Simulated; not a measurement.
# SrHgN: one candidate of a structure search, part 2 of 2

Aim: relax a trial structure of SrHgN and see where it ends.

DFT PBE, scalar-relativistic, plane waves, PAW.

## Step 4: Full relaxation

The end of the coarse run is made exact in the group found at a tolerance of 0.06 Å and reduced to its primitive cell.

Contents of input.yaml:

```yaml
crystal:
  lattice:
    - [4.1957036495, 0.0, 0.0]
    - [-2.0978518247, 3.6335859472, 0.0]
    - [0.0, 0.0, 4.1871078598]
  atoms:
    - { symbol: Sr, position: [0.6666666667, 0.3333333333, 0.0] }
    - { symbol: Hg, position: [0.0, 0.0, 0.5] }
    - { symbol: "N", position: [0.3333333333, 0.6666666667, 0.5] }
basis:
  ecutwfc: 420
kpoints:
  mp_grid: { grid: [12, 12, 12] }
hamiltonian:
  xc: pbe
scf:
  occupations: { method: gaussian, width: 0.1 }
output:
  forces: true
  stress: true
  eigenvalues: true
  write_density: true
  write_potential: true
  elf: true
  volumetric_format: npy
relax:
  adjacent_minimum: "off"
  f_tol: 0.01
  max_steps: 80
  cell: { stress_tol: 0.05 }
```

The run is started by

```sh
$ dft run input.yaml --threads 1 --pin off --max-ram 2560MiB --backend cpu --events-out ev --progress --plain --runs-dir out
```

What it wrote:

```text
Warning: RAYON_NUM_THREADS=1 ignored (pool sized by the plan → 1); use --threads N
Engine: dft, aarch64-unknown-linux-gnu
Pseudopotentials: kind: paw
Pseudopotential: Sr, paw, valence charge 10, recommended cutoff 420 eV (normal), Sr.paw
Pseudopotential: Hg, paw, valence charge 20, recommended cutoff 420 eV (normal), Hg.paw
Pseudopotential: N, paw, valence charge 5, recommended cutoff 420 eV (normal), N.paw
Functional definition: PBE
  parameter kappa = 0.804
  parameter beta = 0.06672455060314922
  exchange = pbe_x(kappa = kappa, mu = beta*pi^2/3)
  correlation = pbe_c(beta = beta)
Crystal: 3 atoms, lattice volume = 63.834 Å³
Basis set: ecut = 420 eV, 1207 PW (Γ), exchange–correlation on 60×60×60 points (8 copies of the dense FFT grid, shifted against one another)
Bands: 22, of which v1, the nominal top of the filled ones, is band 18 counted from 1 (17 counted from 0)
Symmetry: 12 space group operations
Space group: P-6m2 (ITA 187), of the structure as read, at distance tolerance 4.0e-5 Å
k-points: 133 of 1728 (time reversal used)
Non-local potential: Sr, projectors of the file, l = 0: 3, l = 1: 2, l = 2: 2
Non-local potential: Hg, projectors of the file, l = 0: 3, l = 1: 2, l = 2: 2, l = 3: 1
Non-local potential: N, projectors of the file, l = 0: 2, l = 1: 2, l = 2: 1
PAW form: soft (Blöchl's): semilocal exchange-correlation on the pseudo side does not see the compensation charge
PAW one-centre angular grid: Sr, 110 points (default); XC on 64 Gauss nodes
PAW one-centre angular grid: Hg, 590 points (default); XC on 64 Gauss nodes
PAW one-centre angular grid: N, 110 points (default); XC on 64 Gauss nodes
Initial density: superposition of atomic densities (neutral atoms: chi_scale 0, normalization atom), corrected by the library's trained network
Initial wavefunctions: pseudopotential atomic-orbital guess
Functional: x = pbe(κ = 0.804, μ = 0.2195149727645171), c = pbe(β = 0.06672455060314922)
SCF iter   1: F=—  HF=-17740.737464 eV  |F-HF|=—  |Δ(HF+E_count)|=         —  Δρ=5.66e-3  dr2=3.39e-2  ethr=1.77e-3  ⟨swp⟩=6.3  Hψ=15267  notcnv=0
preconditioner: auto → Kerker (q_TF=auto, 2.468 Å⁻¹)  [metal: Δε(μ)=0.006 eV  Ē_g=11.879 eV  σ=0.100 eV  W_gap=0.03  n_scr=20 (ndim 8)  ℏωp=23.2 eV  f_vac=0.000  D(μ)=2.66/eV (n_scr^D=20)]
SCF iter   2: F=—  HF=-17740.735271 eV  |F-HF|=—  |Δ(HF+E_count)|=   2.19e-3  Δρ=3.56e-3  dr2=1.72e-2  ethr=9.69e-5  ⟨swp⟩=1.7  Hψ=4246  notcnv=0
SCF iter   3: F=—  HF=-17740.732426 eV  |F-HF|=—  |Δ(HF+E_count)|=   2.84e-3  Δρ=2.04e-3  dr2=2.96e-3  ethr=4.92e-5  ⟨swp⟩=2.0  Hψ=3909  notcnv=0
SCF iter   4: F=—  HF=-17740.732006 eV  |F-HF|=—  |Δ(HF+E_count)|=   4.21e-4  Δρ=3.72e-4  dr2=1.38e-4  ethr=8.47e-6  ⟨swp⟩=2.0  Hψ=3483  notcnv=0
SCF iter   5: F=—  HF=-17740.731988 eV  |F-HF|=—  |Δ(HF+E_count)|=   1.81e-5  Δρ=1.19e-4  dr2=2.70e-5  ethr=3.94e-7  ⟨swp⟩=2.4  Hψ=3983  notcnv=0
SCF iter   6: F=—  HF=-17740.732006 eV  |F-HF|=—  |Δ(HF+E_count)|=   1.87e-5  Δρ=3.88e-5  dr2=2.28e-6  ethr=7.71e-8  ⟨swp⟩=2.4  Hψ=3870  notcnv=0
SCF iter   7: F=—  HF=-17740.732006 eV  |F-HF|=—  |Δ(HF+E_count)|=   2.53e-8  Δρ=1.05e-5  dr2=1.09e-7  ethr=6.50e-9  ⟨swp⟩=2.3  Hψ=4094  notcnv=0
SCF iter   8: F=-17740.732006 eV  HF=-17740.732006 eV  |F-HF|=7.25e-9  |Δ(HF+E_count)|=   3.29e-8  Δρ=4.52e-6  dr2=1.46e-8  ethr=2.86e-10  ⟨swp⟩=10.7  Hψ=22147  notcnv=0
SCF 1 converged in 8 iterations: F = -17740.732006 eV  dr2 = 1.46e-8
relax step   1: F+E_penalty+E_count = -17740.73200629 eV  Δ(F+E_penalty+E_count) = +0.000e0 eV  max|allowed force component| = 1.604e-16 eV/Å  Δτ_max = 0.0000 Å  P = +0.021 GPa  Ω = 63.834 Å³  (8 SCF iters, dr2 threshold 1.00e-7 eV, accepted)
Crystal: 3 atoms, lattice volume = 63.937 Å³
Basis set: ecut = 420 eV, 1209 PW (Γ), exchange–correlation on 60×60×60 points (8 copies of the dense FFT grid, shifted against one another)
Initial density: handed on by an earlier stage of this run
Initial wavefunctions: those handed on with the density
iter 1 solved again at ethr=3.98e-7 eV; its pass at ethr=3.10e-3 eV (dr2=1.39e-4 eV) is discarded
SCF iter   1: F=—  HF=-17740.732041 eV  |F-HF|=—  |Δ(HF+E_count)|=         —  Δρ=2.52e-4  dr2=4.97e-5  ethr=3.98e-7  ⟨swp⟩=3.2  Hψ=17273  notcnv=0
preconditioner: auto → Kerker (q_TF=auto, 2.468 Å⁻¹)  [metal: Δε(μ)=0.017 eV  Ē_g=11.925 eV  σ=0.100 eV  W_gap=0.10  n_scr=20 (ndim 8)  ℏωp=23.2 eV  f_vac=0.000  D(μ)=2.72/eV (n_scr^D=20)]
SCF iter   2: F=—  HF=-17740.732045 eV  |F-HF|=—  |Δ(HF+E_count)|=   4.23e-6  Δρ=1.54e-4  dr2=2.20e-5  ethr=1.42e-7  ⟨swp⟩=1.0  Hψ=2926  notcnv=0
SCF iter   3: F=—  HF=-17740.732038 eV  |F-HF|=—  |Δ(HF+E_count)|=   6.48e-6  Δρ=3.08e-5  dr2=1.04e-6  ethr=6.29e-8  ⟨swp⟩=2.5  Hψ=4190  notcnv=0
SCF iter   4: F=—  HF=-17740.732038 eV  |F-HF|=—  |Δ(HF+E_count)|=   1.14e-7  Δρ=1.49e-5  dr2=1.95e-7  ethr=2.97e-9  ⟨swp⟩=2.2  Hψ=4438  notcnv=0
iter 5 did not close the SCF: its close was put off for the readings that it lacked (scf_convergence_deferred on its scf_iter line)
SCF iter   5: F=-17740.732038 eV  HF=-17740.732038 eV  |F-HF|=5.20e-9  |Δ(HF+E_count)|=   1.76e-8  Δρ=3.50e-6  dr2=6.33e-9  ethr=5.56e-10  ⟨swp⟩=2.5  Hψ=4159  notcnv=0
SCF iter   6: F=-17740.732038 eV  HF=-17740.732038 eV  |F-HF|=2.91e-10  |Δ(HF+E_count)|=   5.96e-9  Δρ=8.78e-7  dr2=6.38e-10  ethr=1.81e-11  ⟨swp⟩=6.1  Hψ=18280  notcnv=0
SCF 2 converged in 6 iterations: F = -17740.732038 eV  dr2 = 6.38e-10
relax step   2: F+E_penalty+E_count = -17740.73203835 eV  Δ(F+E_penalty+E_count) = -3.206e-5 eV  max|allowed force component| = 1.727e-16 eV/Å  Δτ_max = 0.0000 Å  P = -0.044 GPa  Ω = 63.937 Å³  energy of the carried Pulay correction = -1.298e-4 eV  (6 SCF iters, dr2 threshold 1.00e-7 eV, accepted)
Crystal: 3 atoms, lattice volume = 63.871 Å³
iter 1 solved again at ethr=4.52e-8 eV; its pass at ethr=3.10e-3 eV (dr2=1.58e-5 eV) is discarded
SCF iter   1: F=—  HF=-17740.732100 eV  |F-HF|=—  |Δ(HF+E_count)|=         —  Δρ=1.06e-4  dr2=1.72e-5  ethr=4.52e-8  ⟨swp⟩=2.1  Hψ=15519  notcnv=0
preconditioner: auto → Kerker (q_TF=auto, 2.468 Å⁻¹)  [metal: Δε(μ)=0.003 eV  Ē_g=11.925 eV  σ=0.100 eV  W_gap=0.01  n_scr=20 (ndim 8)  ℏωp=23.2 eV  f_vac=0.000  D(μ)=2.71/eV (n_scr^D=20)]
SCF iter   2: F=—  HF=-17740.732110 eV  |F-HF|=—  |Δ(HF+E_count)|=   9.98e-6  Δρ=5.63e-5  dr2=5.83e-6  ethr=4.52e-8  ⟨swp⟩=1.0  Hψ=2926  notcnv=0
SCF iter   3: F=—  HF=-17740.732107 eV  |F-HF|=—  |Δ(HF+E_count)|=   3.07e-6  Δρ=1.64e-5  dr2=4.47e-7  ethr=1.67e-8  ⟨swp⟩=2.4  Hψ=3842  notcnv=0
SCF iter   4: F=—  HF=-17740.732107 eV  |F-HF|=—  |Δ(HF+E_count)|=   1.32e-7  Δρ=6.11e-6  dr2=2.56e-8  ethr=1.28e-9  ⟨swp⟩=2.0  Hψ=3914  notcnv=0
iter 5 did not close the SCF: its close was put off for the readings that it lacked (scf_convergence_deferred on its scf_iter line)
SCF iter   5: F=-17740.732107 eV  HF=-17740.732107 eV  |F-HF|=2.15e-10  |Δ(HF+E_count)|=   2.24e-9  Δρ=1.52e-6  dr2=1.68e-9  ethr=7.31e-11  ⟨swp⟩=2.2  Hψ=5170  notcnv=0
SCF iter   6: F=-17740.732107 eV  HF=-17740.732107 eV  |F-HF|=2.18e-11  |Δ(HF+E_count)|=  4.73e-10  Δρ=4.29e-7  dr2=2.30e-10  ethr=4.80e-12  ⟨swp⟩=5.8  Hψ=16973  notcnv=0
SCF 3 converged in 6 iterations: F = -17740.732107 eV  dr2 = 2.30e-10
relax step   3: F+E_penalty+E_count = -17740.73210716 eV  Δ(F+E_penalty+E_count) = -6.880e-5 eV  max|allowed force component| = 1.665e-16 eV/Å  Δτ_max = 0.0000 Å  P = +0.017 GPa  Ω = 63.871 Å³  energy of the carried Pulay correction = -6.780e-5 eV  (6 SCF iters, dr2 threshold 7.13e-9 eV, accepted)
Initial wavefunctions: pseudopotential atomic-orbital guess (no wavefunctions were taken with the density)
iter 1 solved again at ethr=4.95e-6 eV; its pass at ethr=3.10e-3 eV (dr2=1.73e-3 eV) is discarded
SCF iter   1: F=—  HF=-17740.732159 eV  |F-HF|=—  |Δ(HF+E_count)|=         —  Δρ=2.46e-5  dr2=1.97e-8  ethr=4.95e-6  ⟨swp⟩=3.1  Hψ=21940  notcnv=0
eigensolver tolerance schedule: the retry pair's looser diagonalisation over-reported the residual by 87847.25 of it (diagonalisation noise at an unbounded share of the residual, at the tolerance the schedule requests for it); recorded, not acted on — ethr = c·dr2/N_el stays at c = 1.0e-1
preconditioner: auto → Kerker (q_TF=auto, 2.468 Å⁻¹)  [metal: Δε(μ)=0.018 eV  Ē_g=11.927 eV  σ=0.100 eV  W_gap=0.10  n_scr=20 (ndim 8)  ℏωp=23.2 eV  f_vac=0.000  D(μ)=2.72/eV (n_scr^D=20)]
SCF iter   2: F=—  HF=-17740.732177 eV  |F-HF|=—  |Δ(HF+E_count)|=   1.79e-5  Δρ=1.26e-5  dr2=4.70e-9  ethr=5.63e-11  ⟨swp⟩=4.1  Hψ=8868  notcnv=0
SCF iter   3: F=—  HF=-17740.732178 eV  |F-HF|=—  |Δ(HF+E_count)|=   9.55e-7  Δρ=2.11e-6  dr2=1.77e-10  ethr=1.34e-11  ⟨swp⟩=2.0  Hψ=4221  notcnv=0
iter 4 did not close the SCF: its close was put off for the readings that it lacked (scf_convergence_deferred on its scf_iter line)
SCF iter   4: F=-17740.732178 eV  HF=-17740.732178 eV  |F-HF|=2.18e-11  |Δ(HF+E_count)|=   2.45e-8  Δρ=2.21e-7  dr2=1.74e-11  ethr=1.00e-12  ⟨swp⟩=2.0  Hψ=4209  notcnv=0
iter 5 did not close the SCF: its close was put off for the readings that it lacked (scf_convergence_deferred on its scf_iter line)
SCF iter   5: F=-17740.732178 eV  HF=-17740.732178 eV  |F-HF|=3.64e-12  |Δ(HF+E_count)|=  2.91e-11  Δρ=4.05e-8  dr2=2.12e-12  ethr=1.00e-12  ⟨swp⟩=1.0  Hψ=2926  notcnv=0
iter 6 did not close the SCF: its close was put off for the readings that it lacked (scf_convergence_deferred on its scf_iter line)
SCF iter   6: F=-17740.732178 eV  HF=-17740.732178 eV  |F-HF|=3.64e-12  |Δ(HF+E_count)|=    0.00e0  Δρ=1.23e-8  dr2=1.51e-13  ethr=1.00e-12  ⟨swp⟩=1.0  Hψ=2926  notcnv=0
iter 7 did not close the SCF: its close was put off for the readings that it lacked (scf_convergence_deferred on its scf_iter line)
SCF iter   7: F=-17740.732178 eV  HF=-17740.732178 eV  |F-HF|=7.28e-12  |Δ(HF+E_count)|=  3.64e-12  Δρ=4.46e-9  dr2=1.20e-14  ethr=1.00e-12  ⟨swp⟩=1.0  Hψ=2926  notcnv=0
SCF iter   8: F=-17740.732178 eV  HF=-17740.732178 eV  |F-HF|=3.64e-12  |Δ(HF+E_count)|=  7.28e-12  Δρ=1.77e-9  dr2=2.06e-15  ethr=1.00e-12  ⟨swp⟩=3.0  Hψ=9930  notcnv=0
SCF 4 converged in 8 iterations: F = -17740.732178 eV  dr2 = 2.06e-15
relax step   4: F+E_penalty+E_count = -17740.73217770 eV  Δ(F+E_penalty+E_count) = -7.054e-5 eV  max|allowed force component| = 1.234e-16 eV/Å  Δτ_max = 0.0000 Å  P = +0.018 GPa  Ω = 63.871 Å³  stress off target by 1.80e-2 GPa  SCF on the basis re-selected at this cell (its energy is not comparable with the rows above)  (8 SCF iters)
basis re-selected at this cell: Δ(F+E_penalty+E_count) = -7.054e-5 eV, ΔP = +0.001 GPa vs the last step (what re-selecting the basis moved, of the pressure what is left beyond the Pulay correction that the steps carried, after the strain that the cell walked since its last selection, with what the two solves' SCF thresholds leave and, on support functions, any second-order correction that the steps lacked; it is no measure of the basis error at this ecutwfc). This SCF's stress stands 1.80e-2 GPa from its target on what of the cell is left free (relax.cell.stress_tol is 5.00e-2 GPa) and its largest allowed force component is 1.23e-16 eV/Å (relax.f_tol is 1.00e-2 eV/Å): within both
SCF converged after 8 iterations
Free energy (F): -17740.732178 eV
Harris-Foulkes:  -17740.732178 eV  (|F-HF|=3.64e-12)
Internal energy: -17740.718600 eV  (E = F + TS)
E sigma→0 (E₀):  -17740.725389 eV
Entropy (-TS):   -0.013578 eV (-4.526 meV/atom)
Fermi energy:    11.270630 eV
--- Per-component energies (eV) ---
  E_band       = -517.882146
  E_kinetic    = 973.068944
  E_local      = -3894.796779  (includes V_loc(G=0)·N_el)
  E_nonlocal   = 319.194564
  E_hartree    = 1541.613704
  E_xc         = -453.447528
  E_vxc        = -500.207050  (∫ρ·V_xc dr)
  E_paw        = -12764.111584  (= ΣΔE_a)
  E_vpaw       = -498.370265  (= ΣTr[D̂ρ^β])
  E_aug_tail   = 0.001030  (compensation charges beyond the density's cutoff)
  E_ewald      = -3462.240952
  E_smearing   = -0.013578  (= −TS)
  E_closure    = 0.000000  (closes the sum)
  Σ components = -17740.732178   (vs F -17740.732178, Δ=0.00e0)
--- Forces (eV/Å), atoms counted from 1 ---
  atom   1  Sr    -0.00000000     0.00000000     0.00000000
  atom   2  Hg     0.00000000     0.00000000     0.00000000
  atom   3  N     -0.00000000    -0.00000000     0.00000000
  max |Σ_I F_I| component: 1.48e-16 eV/Å
--- Stress (GPa, compression-positive) ---
        0.017952      -0.000000       0.000000
       -0.000000       0.017952       0.000000
        0.000000       0.000000       0.017475
  P = ⅓ Tr σ = 0.0178 GPa (0.178 kbar)
--- Band table (eV; the first three rows and the last of 133) ---
  k-point 0: bands = ["-104.1674", "-52.6872", "-52.5665", "-52.5665", "-24.4699", "-6.4929", "-6.4203", "-6.4203", "-2.3985", "3.4760", "3.4760", "3.6432", "3.8953", "3.8953", "7.6127", "9.5069", "10.0159", "10.0159", "12.7604", "14.5122", "14.5122", "16.2475"]
  k-point 1: bands = ["-104.1674", "-52.6872", "-52.5665", "-52.5665", "-24.4694", "-6.5109", "-6.4194", "-6.4194", "-2.3765", "3.4697", "3.4697", "3.6734", "3.8939", "3.8939", "7.6243", "9.4319", "10.0367", "10.0367", "12.8123", "14.4573", "14.4573", "16.2207"]
  k-point 2: bands = ["-104.1674", "-52.6872", "-52.5665", "-52.5665", "-24.4679", "-6.5594", "-6.4170", "-6.4170", "-2.3174", "3.4536", "3.4536", "3.7589", "3.8886", "3.8886", "7.6411", "9.2622", "10.0936", "10.0936", "12.9016", "14.3430", "14.3430", "16.0873"]
  k-point 132: bands = ["-104.1674", "-52.6874", "-52.5669", "-52.5669", "-24.4478", "-6.6133", "-6.5565", "-6.5475", "-1.9414", "3.7681", "3.7849", "3.8089", "3.9762", "4.5313", "5.6009", "8.1672", "9.3460", "11.0948", "13.2828", "13.8515", "16.1726", "16.5154"]
--- Relaxed structure (3 steps of the walk, 3 accepted, 1 SCFs on fresh bases) ---
  F+E_penalty+E_count = -17740.73217770 eV   max|allowed force component| = 1.234e-16 eV/Å   (the final SCF, on the basis selected at the relaxed cell)
  cell:  # Å, volume = 63.8713 Å³
    - [4.18987025779085, -2.8827242198068217e-11, 0.0]
    - [-2.094935128870459, 3.628534081822144, 0.0]
    - [0.0, 0.0, 4.201209182719152]
  atoms:
    - { symbol: Sr, position: [0.6666666666666667, 0.33333333333333337, 0.0] }
    - { symbol: Hg, position: [-5.384315263569458e-34, -4.240284880842457e-34, 0.5] }
    - { symbol: N, position: [0.33333333333333326, 0.6666666666666666, 0.5] }
```

Wall time 77 s (1 thread of Arm Neoverse V2, shared host); peak memory 0.48 GiB.

Step by step:

| step | energy from step 1 (eV/cell) | largest force component (eV/Å) | pressure (GPa) | volume (Å³) |
| --- | --- | --- | --- | --- |
| 1 | 0.0000 | 0.0000 | 0.02 | 63.83 |
| 2 | 0.0000 | 0.0000 | -0.04 | 63.94 |
| 3 | -0.0001 | 0.0000 | 0.02 | 63.87 |
| 4 | -0.0002 | 0.0000 | 0.02 | 63.87 |

Step 1 is the start. Step 4 repeats the geometry before it on a plane-wave basis chosen anew for that cell, so its energy need not be comparable with the rows above.

|  | before | after | change |
| --- | --- | --- | --- |
| a (Å) | 4.196 | 4.190 | -0.1 % |
| b (Å) | 4.196 | 4.190 | -0.1 % |
| c (Å) | 4.187 | 4.201 | +0.3 % |
| volume (Å³/atom) | 21.28 | 21.29 | +0.1 % |
| shortest distance (Å) | 2.422 | 2.419 | -0.1 % |
| space group (0.01 Å) | P-6m2 | P-6m2 | same |

Forces and stress were held to the start's 12 operations: a distortion of lower symmetry was not tested.

Density in a lattice plane of the grid's cell (edges 4.19 and 4.19 Å, at 0.500 of the third edge), which holds Hg and N.

Ten even steps from '0' (0.04 e/Å³) to '9' (17.47 e/Å³):
```
864210000000000000013578
542100000000000000013466
311000000000000000012333
100000000110000000001111
000000011111000000000000
000000111111000000000000
000001111110000000000000
000001111100000000000000
000001111000000000000000
000000000000000000000000
000000000000000000000000
000000000000000000000000
000000000000000000000000
000000000000000000000000
000000000000000000000000
111110000000000000000000
333321000000000000000011
566431000000000000000124
887531000000000000001246
986420000000000000002468
```
Columns run along the first of these edges and rows up along the second, over one cell in 24 and 20 even steps from the bottom left corner. Atoms in the plane (fractional): Hg at (1.00, 1.00), N at (0.33, 0.67).

ELF in the same plane.

Ten even steps from ' ' (0.04) to '@' (0.79):
```
%%##**++==--::::::==++++++++--::::::--++****##%%
##**++==--::::--**##%%%%%%##++--::::--++****####
**++==--::--++##@@@@@@@@@@%%**--::::--++++******
==--::::--++%%@@@@%%@@@@@@@@**--::::--==++++++++
--::::--**%%@@%%**++##%%@@@@**--::::--====++====
::::--**%%@@%%==..::++%%@@%%++--::::--======----
::--++%%@@%%**::  --##@@@@##==::::::----==----::
::==##@@@@%%**====##@@@@##++--::::::--------::::
--++##@@@@@@%%%%%%@@@@##++--::....::::::::......
--++##%%@@@@@@@@@@%%##++--::....................
--==**##%%%%%%%%##++==--....                ....
::--====++++++====--::....                  ....
::::::::::::::::::::::....                ....::
::::::::::::::::::::::....            ....::::::
----------------------::..          ..::--------
==++++++++==========--::..        ..::----======
********++++======--::....      ..::----====++++
######****++====----::............::--====++++**
%%%%##**++++==--::::............::::--==++++**##
@@@@##**++==--::::::::------::::::::--==++**##@@
```
Columns run along the first of these edges and rows up along the second, over one cell in 24 and 20 even steps from the bottom left corner. Atoms in the plane (fractional): Hg at (1.00, 1.00), N at (0.33, 0.67).

Both are smooth fields of the valence electrons: close to the nuclei they are not physical.

Outside the cores ELF peaks at 0.87 beside N, off the lines to its neighbours, 0.8 Å from N; 0.79 in the shell around N, 0.7 Å from N.

## Step 5: What came out

The summary covers parts 1 to 2. Changes of volume or cell count from the first structure of part 1.

```
                                                              quantity                                                                       value
                                symmetry at the end (tolerance 0.05 Å)                                                 space group P-6m2 (No. 187)
                                                     conventional cell  a = 4.190 Å, b = 4.190 Å, c = 4.201 Å, α = 90.00°, β = 90.00°, γ = 120.00°
                                                                volume                                                               21.29 Å³/atom
energy over the elements (uncorrected; H, N, O, F and Cl as molecules)                                                               +0.32 eV/atom
                                                       gap on the mesh                                                                none (metal)
```

In words: The space group P-6m2 (No. 187) is kept, and the volume per atom shrinks by 8.3 % from the first guess. With a positive formation energy it can't be a ground state. No finished test with a distortion of lower symmetry is shown, so the end may be a saddle point. The runs treat Hg without spin-orbit coupling. Spin polarisation is off in the runs that give these values; a magnetic solution could lie lower.
